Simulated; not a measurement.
# CO2: a point defect seen from the nuclei (C vacancy)

How do the nuclei near a point defect see it? The defect is C vacancy in CO2 (cell charge -2), first unrelaxed. The cell is a supercell built from a COD entry. Planned: a single point, then a relaxation, then a check of algorithm with beta with ndim with dispersion with width with method.

Method: DFT, PBE, plane-wave PAW, default files, scalar-relativistic, as far as a step names no other.

## 1. Starting point

It takes space group I-4 (No. 82, tetragonal). The conventional cell has a = 7.104 Å, b = 7.104 Å, c = 11.837 Å, α = 90.00°, β = 90.00°, γ = 90.00°. Around C (site symmetry 1) lie 4 O at 1.38 Å. C (site symmetry 2) has 4 O at 1.38 Å as nearest neighbours. C (site symmetry -4) is surrounded by 4 O at 1.38 Å. O (site symmetry 1) has 1 C at 1.38 Å as nearest neighbours. O (site symmetry 1) has 2 C at 1.38 Å as nearest neighbours. Only part of the 13 independent sites is listed.

Structure file:

```cif
data_structure
_symmetry_space_group_name_H-M 'P 1'
_symmetry_Int_Tables_number 1
_cell_length_a 7.7626
_cell_length_b 7.7626
_cell_length_c 7.7626
_cell_angle_alpha 125.541
_cell_angle_beta 125.541
_cell_angle_gamma 80.643
_cell_volume 298.65
loop_
_atom_site_label
_atom_site_type_symbol
_atom_site_fract_x
_atom_site_fract_y
_atom_site_fract_z
_atom_site_occupancy
C1 C 0.00000 0.00000 0.50000 1
C2 C 0.00000 0.50000 0.00000 1
C3 C 0.00000 0.50000 0.50000 1
C4 C 0.50000 0.00000 0.00000 1
C5 C 0.50000 0.00000 0.50000 1
C6 C 0.50000 0.50000 0.00000 1
C7 C 0.50000 0.50000 0.50000 1
C8 C 0.37500 0.12500 0.25000 1
C9 C 0.37500 0.12500 0.75000 1
C10 C 0.37500 0.62500 0.25000 1
C11 C 0.37500 0.62500 0.75000 1
C12 C 0.87500 0.12500 0.25000 1
C13 C 0.87500 0.12500 0.75000 1
C14 C 0.87500 0.62500 0.25000 1
C15 C 0.87500 0.62500 0.75000 1
O1 O 0.18750 0.16950 0.23200 1
O2 O 0.18750 0.16950 0.73200 1
O3 O 0.18750 0.66950 0.23200 1
O4 O 0.18750 0.66950 0.73200 1
O5 O 0.68750 0.16950 0.23200 1
O6 O 0.68750 0.16950 0.73200 1
O7 O 0.68750 0.66950 0.23200 1
O8 O 0.68750 0.66950 0.73200 1
O9 O 0.33050 0.06250 0.01800 1
O10 O 0.33050 0.06250 0.51800 1
O11 O 0.33050 0.56250 0.01800 1
O12 O 0.33050 0.56250 0.51800 1
O13 O 0.83050 0.06250 0.01800 1
O14 O 0.83050 0.06250 0.51800 1
O15 O 0.83050 0.56250 0.01800 1
O16 O 0.83050 0.56250 0.51800 1
O17 O 0.43750 0.45550 0.26800 1
O18 O 0.43750 0.45550 0.76800 1
O19 O 0.43750 0.95550 0.26800 1
O20 O 0.43750 0.95550 0.76800 1
O21 O 0.93750 0.45550 0.26800 1
O22 O 0.93750 0.45550 0.76800 1
O23 O 0.93750 0.95550 0.26800 1
O24 O 0.93750 0.95550 0.76800 1
O25 O 0.04450 0.31250 0.48200 1
O26 O 0.04450 0.31250 0.98200 1
O27 O 0.04450 0.81250 0.48200 1
O28 O 0.04450 0.81250 0.98200 1
O29 O 0.54450 0.31250 0.48200 1
O30 O 0.54450 0.31250 0.98200 1
O31 O 0.54450 0.81250 0.48200 1
O32 O 0.54450 0.81250 0.98200 1
```

The vacant site is at (0.000, 0.000, 0.000) in fractional coordinates of the input's cell.

## 2. Single point at the given positions

Contents of input.yaml:

```yaml
crystal:
  lattice:
    - [-3.5518, 3.5518, 5.9184]
    - [3.5518, -3.5518, 5.9184]
    - [3.5518, 3.5518, -5.9184]
  atoms:
    - { symbol: C, position: [0.0, 0.0, 0.5] }
    - { symbol: C, position: [0.0, 0.5, 0.0] }
    - { symbol: C, position: [0.0, 0.5, 0.5] }
    - { symbol: C, position: [0.5, 0.0, 0.0] }
    - { symbol: C, position: [0.5, 0.0, 0.5] }
    - { symbol: C, position: [0.5, 0.5, 0.0] }
    - { symbol: C, position: [0.5, 0.5, 0.5] }
    - { symbol: C, position: [0.375, 0.125, 0.25] }
    - { symbol: C, position: [0.375, 0.125, 0.75] }
    - { symbol: C, position: [0.375, 0.625, 0.25] }
    - { symbol: C, position: [0.375, 0.625, 0.75] }
    - { symbol: C, position: [0.875, 0.125, 0.25] }
    - { symbol: C, position: [0.875, 0.125, 0.75] }
    - { symbol: C, position: [0.875, 0.625, 0.25] }
    - { symbol: C, position: [0.875, 0.625, 0.75] }
    - { symbol: O, position: [0.1875, 0.1695, 0.232], spin: 0.5 }
    - { symbol: O, position: [0.1875, 0.1695, 0.732] }
    - { symbol: O, position: [0.1875, 0.6695, 0.232] }
    - { symbol: O, position: [0.1875, 0.6695, 0.732] }
    - { symbol: O, position: [0.6875, 0.1695, 0.232] }
    - { symbol: O, position: [0.6875, 0.1695, 0.732] }
    - { symbol: O, position: [0.6875, 0.6695, 0.232] }
    - { symbol: O, position: [0.6875, 0.6695, 0.732] }
    - { symbol: O, position: [0.3305, 0.0625, 0.018] }
    - { symbol: O, position: [0.3305, 0.0625, 0.518] }
    - { symbol: O, position: [0.3305, 0.5625, 0.018] }
    - { symbol: O, position: [0.3305, 0.5625, 0.518] }
    - { symbol: O, position: [0.8305, 0.0625, 0.018], spin: 0.5 }
    - { symbol: O, position: [0.8305, 0.0625, 0.518] }
    - { symbol: O, position: [0.8305, 0.5625, 0.018] }
    - { symbol: O, position: [0.8305, 0.5625, 0.518] }
    - { symbol: O, position: [0.4375, 0.4555, 0.268] }
    - { symbol: O, position: [0.4375, 0.4555, 0.768] }
    - { symbol: O, position: [0.4375, 0.9555, 0.268] }
    - { symbol: O, position: [0.4375, 0.9555, 0.768] }
    - { symbol: O, position: [0.9375, 0.4555, 0.268] }
    - { symbol: O, position: [0.9375, 0.4555, 0.768] }
    - { symbol: O, position: [0.9375, 0.9555, 0.268] }
    - { symbol: O, position: [0.9375, 0.9555, 0.768], spin: 0.5 }
    - { symbol: O, position: [0.0445, 0.3125, 0.482] }
    - { symbol: O, position: [0.0445, 0.3125, 0.982] }
    - { symbol: O, position: [0.0445, 0.8125, 0.482] }
    - { symbol: O, position: [0.0445, 0.8125, 0.982], spin: 0.5 }
    - { symbol: O, position: [0.5445, 0.3125, 0.482] }
    - { symbol: O, position: [0.5445, 0.3125, 0.982] }
    - { symbol: O, position: [0.5445, 0.8125, 0.482] }
    - { symbol: O, position: [0.5445, 0.8125, 0.982] }
magnetization:
  spin_polarized: true
total_charge: -2
kpoints:
  mp_grid: { grid: [4, 4, 4] }
scf:
  occupations: { method: fermi_dirac, width: 0.01 }
hamiltonian:
  xc: pbe
  pseudopotentials: { kind: paw }
output:
  forces: true
  stress: true
  populations: true
  efg: { quadrupole_moments_barn: { O: -0.02558 }, contact_densities: true }
```

Command:

```
$ dft run input.yaml --threads 4 --pin off --max-ram 8192MiB --backend cpu --events-out ev --progress --plain --runs-dir out
```

The program printed:

```text
Warning: RAYON_NUM_THREADS=4 ignored (pool sized by the plan → 4); use --threads N
Engine: dft, aarch64-unknown-linux-gnu
Pseudopotentials: kind: paw
Pseudopotential: C, paw, valence charge 4, recommended cutoff 420 eV (normal), C.paw
Pseudopotential: O, paw, valence charge 6, recommended cutoff 420 eV (normal), O.paw
Functional definition: PBE
  parameter kappa = 0.804
  parameter beta = 0.06672455060314922
  exchange = pbe_x(kappa = kappa, mu = beta*pi^2/3)
  correlation = pbe_c(beta = beta)
Crystal: 47 atoms, lattice volume = 298.649 Å³
Basis set: ecut = 420 eV, 5759 PW (Γ), exchange–correlation on 108×108×108 points (8 copies of the dense FFT grid, shifted against one another)
Bands: 175, of which v1, the nominal top of the filled ones, is band 127 counted from 1 (126 counted from 0)
Symmetry: 4 space group operations
Space group: I-4 (ITA 82), of the structure as read, at distance tolerance 6.7e-5 Å
Magnetic group: BNS 82.39 (UNI 699), of the structure as read, at distance tolerance 6.7e-5 Å
k-points: 14 of 64 (time reversal used)
Non-local potential: C, projectors of the file, l = 0: 2, l = 1: 2, l = 2: 1
Non-local potential: O, projectors of the file, l = 0: 2, l = 1: 2, l = 2: 1
PAW form: soft (Blöchl's): semilocal exchange-correlation on the pseudo side does not see the compensation charge
PAW one-centre angular grid: C, 110 points (default); XC on 64 Gauss nodes
PAW one-centre angular grid: O, 110 points (default); XC on 64 Gauss nodes
Initial density: superposition of atomic densities (chi_scale 0.1, normalization cell, long waves kept (reshape's long-wave potential 0.15 eV rms))
Starting moments: Σ|m| = 2 μB on 4 of 47 sites
Initial wavefunctions: pseudopotential atomic-orbital guess
Functional: x = pbe(κ = 0.804, μ = 0.2195149727645171), c = pbe(β = 0.06672455060314922)
SCF iter   1: F=—  HF=-21856.226243 eV  |F-HF|=—  |Δ(HF+E_count)|=         —  Δρ=7.89e-2 (↑7.89e-2 ↓7.75e-2)  dr2=4.34e1  dr2_m=2.89e-1  M=2.000 μB ∫|m|=2.063 μB  β_m=1.00  ethr=3.10e-3  ⟨swp⟩=5.7  Hψ=18049  notcnv=0  defer=614
preconditioner: auto → Kerker (q_TF=auto, 2.656 Å⁻¹)  [metal: Δε(μ)=0.005 eV  Ē_g=20.064 eV  σ=0.010 eV  W_gap=0.11  n_scr=88 (ndim 8)  ℏωp=34.2 eV  f_vac=0.000  D(μ)=16.26/eV (n_scr^D=152)]
spin=Collinear: Kerker preconditioning applied to the charge; magnetization (m = ρ↑ − ρ↓) channel mixes plain (no charge-response kernel on spin).
SCF iter   2: F=—  HF=-21849.097543 eV  |F-HF|=—  |Δ(HF+E_count)|=    7.13e0  Δρ=5.06e-2 (↑5.06e-2 ↓5.00e-2)  dr2=1.71e1  dr2_m=1.73e-2  M=2.000 μB ∫|m|=2.084 μB  β_m=1.00  ethr=3.10e-3  ⟨swp⟩=2.0  Hψ=7669  notcnv=0  defer=1130
spin-set hold released at iteration 2 (site moments show no strong build): the magnetisation degrees of freedom join the quasi-Newton model from the next iteration; the mixer history was kept
SCF iter   3: F=—  HF=-21845.900462 eV  |F-HF|=—  |Δ(HF+E_count)|=    3.20e0  Δρ=2.04e-2 (↑2.04e-2 ↓2.03e-2)  dr2=2.75e0  dr2_m=1.46e-3  M=2.000 μB ∫|m|=2.089 μB  β_m=0.30  ethr=3.10e-3  ⟨swp⟩=2.1  Hψ=7543  notcnv=0  defer=1130
[... 8 lines left out ...]
SCF iter  12: F=—  HF=-21845.545577 eV  |F-HF|=—  |Δ(HF+E_count)|=   1.27e-6  Δρ=8.46e-6 (↑8.46e-6 ↓8.13e-6)  dr2=1.42e-6  dr2_m=2.90e-9  M=2.000 μB ∫|m|=2.087 μB  β_m=0.95  ethr=2.89e-9  ⟨swp⟩=2.0  Hψ=6953  notcnv=0  defer=1136
SCF iter  13: F=—  HF=-21845.545577 eV  |F-HF|=—  |Δ(HF+E_count)|=   1.70e-8  Δρ=4.21e-6 (↑4.21e-6 ↓4.20e-6)  dr2=2.95e-7  dr2_m=6.12e-10  M=2.000 μB ∫|m|=2.087 μB  β_m=0.91  ethr=5.58e-10  ⟨swp⟩=2.0  Hψ=6795  notcnv=0  defer=1136
SCF iter  14: F=-21845.545577 eV  HF=-21845.545577 eV  |F-HF|=2.37e-8  |Δ(HF+E_count)|=   3.64e-8  Δρ=1.48e-6 (↑1.39e-6 ↓1.48e-6)  dr2=4.61e-8  dr2_m=3.49e-10  M=2.000 μB ∫|m|=2.087 μB  ethr=3.94e-11  ⟨swp⟩=12.3  Hψ=26284  notcnv=0
SCF 1 converged in 14 iterations: F = -21845.545577 eV  dr2 = 4.61e-8
SCF converged after 14 iterations
Magnetization: 2.0000 μB (128.0000 up, 126.0000 down)
Absolute magnetization: 2.0876 μB (∫|ρ↑−ρ↓|, with the PAW one-centre terms)
[... 81 lines left out ...]
  atom  29  O  V_zz =   +17.685250   η = 0.8946   by run symmetry: allowed   C_q = -10.9387 MHz
            electrostatic potential = -623.296612 V   contact ρ = 2157.523201 e/Å³   contact ρ_s (e/Å³): all electrons +0.017926, valence +0.080162
  atom  30  O  V_zz =   +18.149190   η = 0.9584   by run symmetry: allowed   C_q = -11.2257 MHz
            electrostatic potential = -622.793509 V   contact ρ = 2157.528643 e/Å³   contact ρ_s (e/Å³): all electrons -0.000645, valence +0.000209
  atom  31  O  V_zz =   +17.993536   η = 0.9421   by run symmetry: allowed   C_q = -11.1294 MHz
            electrostatic potential = -623.419019 V   contact ρ = 2157.218383 e/Å³   contact ρ_s (e/Å³): all electrons +0.006932, valence +0.013797
  atom  32  O  V_zz =   +18.149190   η = 0.9584   by run symmetry: allowed   C_q = -11.2257 MHz
            electrostatic potential = -622.793509 V   contact ρ = 2157.528643 e/Å³   contact ρ_s (e/Å³): all electrons -0.000645, valence +0.000209
  atom  33  O  V_zz =   +18.220384   η = 0.9432   by run symmetry: allowed   C_q = -11.2697 MHz
            electrostatic potential = -622.624148 V   contact ρ = 2157.740956 e/Å³   contact ρ_s (e/Å³): all electrons +0.003971, valence +0.005963
  atom  34  O  V_zz =   +17.993536   η = 0.9421   by run symmetry: allowed   C_q = -11.1294 MHz
            electrostatic potential = -623.419019 V   contact ρ = 2157.218383 e/Å³   contact ρ_s (e/Å³): all electrons +0.006932, valence +0.013797
  atom  35  O  V_zz =   +18.171662   η = 0.9572   by run symmetry: allowed   C_q = -11.2396 MHz
            electrostatic potential = -622.836243 V   contact ρ = 2157.588116 e/Å³   contact ρ_s (e/Å³): all electrons +0.027269, valence +0.039195
  atom  36  O  V_zz =   +18.263840   η = 0.9213   by run symmetry: allowed   C_q = -11.2966 MHz
            electrostatic potential = -622.957244 V   contact ρ = 2158.049024 e/Å³   contact ρ_s (e/Å³): all electrons +0.022166, valence +0.025253
  atom  37  O  V_zz =   +17.685250   η = 0.8946   by run symmetry: allowed   C_q = -10.9387 MHz
            electrostatic potential = -623.296612 V   contact ρ = 2157.523201 e/Å³   contact ρ_s (e/Å³): all electrons +0.017926, valence +0.080162
  atom  38  O  V_zz =   +17.744058   η = 0.9727   by run symmetry: allowed   C_q = -10.9751 MHz
            electrostatic potential = -623.482296 V   contact ρ = 2158.310873 e/Å³   contact ρ_s (e/Å³): all electrons -0.033192, valence -0.025190
  atom  39  O  V_zz =   +14.535638   η = 0.8794   by run symmetry: allowed   C_q = -8.9906 MHz
            electrostatic potential = -626.412042 V   contact ρ = 2161.525860 e/Å³   contact ρ_s (e/Å³): all electrons +0.647810, valence +1.250975
  atom  40  O  V_zz =   +17.993536   η = 0.9421   by run symmetry: allowed   C_q = -11.1294 MHz
            electrostatic potential = -623.419019 V   contact ρ = 2157.218383 e/Å³   contact ρ_s (e/Å³): all electrons +0.006932, valence +0.013797
  atom  41  O  V_zz =   +17.744058   η = 0.9727   by run symmetry: allowed   C_q = -10.9751 MHz
            electrostatic potential = -623.482296 V   contact ρ = 2158.310873 e/Å³   contact ρ_s (e/Å³): all electrons -0.033192, valence -0.025190
  atom  42  O  V_zz =   +18.171662   η = 0.9572   by run symmetry: allowed   C_q = -11.2396 MHz
            electrostatic potential = -622.836243 V   contact ρ = 2157.588116 e/Å³   contact ρ_s (e/Å³): all electrons +0.027269, valence +0.039195
  atom  43  O  V_zz =   +14.535638   η = 0.8794   by run symmetry: allowed   C_q = -8.9906 MHz
            electrostatic potential = -626.412042 V   contact ρ = 2161.525860 e/Å³   contact ρ_s (e/Å³): all electrons +0.647810, valence +1.250975
  atom  44  O  V_zz =   +17.685250   η = 0.8946   by run symmetry: allowed   C_q = -10.9387 MHz
            electrostatic potential = -623.296612 V   contact ρ = 2157.523201 e/Å³   contact ρ_s (e/Å³): all electrons +0.017926, valence +0.080162
  atom  45  O  V_zz =   +18.220384   η = 0.9432   by run symmetry: allowed   C_q = -11.2697 MHz
            electrostatic potential = -622.624148 V   contact ρ = 2157.740956 e/Å³   contact ρ_s (e/Å³): all electrons +0.003971, valence +0.005963
  atom  46  O  V_zz =   +18.263840   η = 0.9213   by run symmetry: allowed   C_q = -11.2966 MHz
            electrostatic potential = -622.957244 V   contact ρ = 2158.049024 e/Å³   contact ρ_s (e/Å³): all electrons +0.022166, valence +0.025253
  atom  47  O  V_zz =   +18.149190   η = 0.9584   by run symmetry: allowed   C_q = -11.2257 MHz
            electrostatic potential = -622.793509 V   contact ρ = 2157.528643 e/Å³   contact ρ_s (e/Å³): all electrons -0.000645, valence +0.000209
--- Band table (eV; the first three rows and the last of 28) ---
[... 4 lines left out ...]
--- Löwdin populations: 47 sites ---
  site symbol       q [e]    m [muB]
[... 47 lines left out ...]
  spilling = 0.009804 (of n_electrons = 254.000000)
```

It took 66 s on 4 threads of Arm Neoverse V2, shared host; peak memory 1.9 GiB.

State: no gap over 0.1 eV on the mesh, largest force 5.452 eV/Å, pressure 37.0 GPa, net moment 2.00 μB.

Like atoms gathered into sites: 12 of 13, those nearest the defect, the farthest of each element and the two largest gradients.

| site | atoms | distance from the defect (Å) | V_zz (10²¹ V/m²) | η | C_Q (MHz) | m (μB) | A_iso (MHz) |
| --- | --- | --- | --- | --- | --- | --- | --- |
| O16 | 16, 28, 39, 43 | 1.38 | 14.54 | 0.88 | -8.99 (¹⁷O) | 0.29 | -29.1 (¹⁷O) |
| C8 | 8, 12, 13, 15 | 2.31 | -2.04 | 0.22 | – | 0.00 | -5.3 (¹³C) |
| O23 | 23, 24, 38, 41 | 2.60 | 17.74 | 0.97 | -11.0 (¹⁷O) | 0.00 | 1.5 (¹⁷O) |
| O21 | 21, 31, 34, 40 | 2.87 | 17.99 | 0.94 | -11.1 (¹⁷O) | 0.00 | -0.3 (¹⁷O) |
| O19 | 19, 25, 36, 46 | 3.02 | 18.26 | 0.92 | -11.3 (¹⁷O) | 0.00 | -1.0 (¹⁷O) |
| O20 | 20, 29, 37, 44 | 3.49 | 17.69 | 0.89 | -10.9 (¹⁷O) | 0.03 | -0.8 (¹⁷O) |
| C3 | 3, 5 | 3.55 | 0.43 | 0.57 | – | 0.00 | -0.4 (¹³C) |
| O18 | 18, 27, 35, 42 | 3.61 | 18.17 | 0.96 | -11.2 (¹⁷O) | 0.01 | -1.2 (¹⁷O) |
| C1 | 1, 2, 4, 7 | 3.88 | -0.64 | 0.28 | – | 0.00 | -0.4 (¹³C) |
| O22 | 22, 26, 33, 45 | 3.93 | 18.22 | 0.94 | -11.3 (¹⁷O) | 0.00 | -0.2 (¹⁷O) |
| O17 | 17, 30, 32, 47 | 3.94 | 18.15 | 0.96 | -11.2 (¹⁷O) | 0.00 | 0.0 (¹⁷O) |
| C6 | 6 | 5.02 | -0.39 | 0.00 | – | 0.00 | 0.0 (¹³C) |

C_Q = eQV_zz/h, which is 24.18 MHz for Q = 1 b and V_zz = 10²¹ V/m²; η = (V_xx − V_yy)/V_zz. Q values from Pyykkö, Mol. Phys. 116, 1328 (2018). A dash under C_Q marks elements without a common quadrupolar isotope.

A_iso = (2μ₀/3) g_e μB g_N μN ρ_s(0)/(2S h), from the all-electron spin density at the nucleus.

Direction of the V_zz axis (Cartesian unit vector):

| site | atom | x | y | z |
| --- | --- | --- | --- | --- |
| C1 | 1 | -0.43 | -0.35 | 0.83 |
| C3 | 3 | 0.53 | 0.85 | 0.00 |
| C6 | 6 | 0.00 | 0.00 | 1.00 |
| C8 | 8 | -0.53 | 0.59 | 0.61 |
| C9 | 9 | -0.24 | -0.15 | 0.96 |
| O16 | 16 | -0.45 | 0.69 | 0.57 |
| O20 | 20 | 0.08 | 0.78 | 0.63 |

(Part 1 of 3 ends here.)
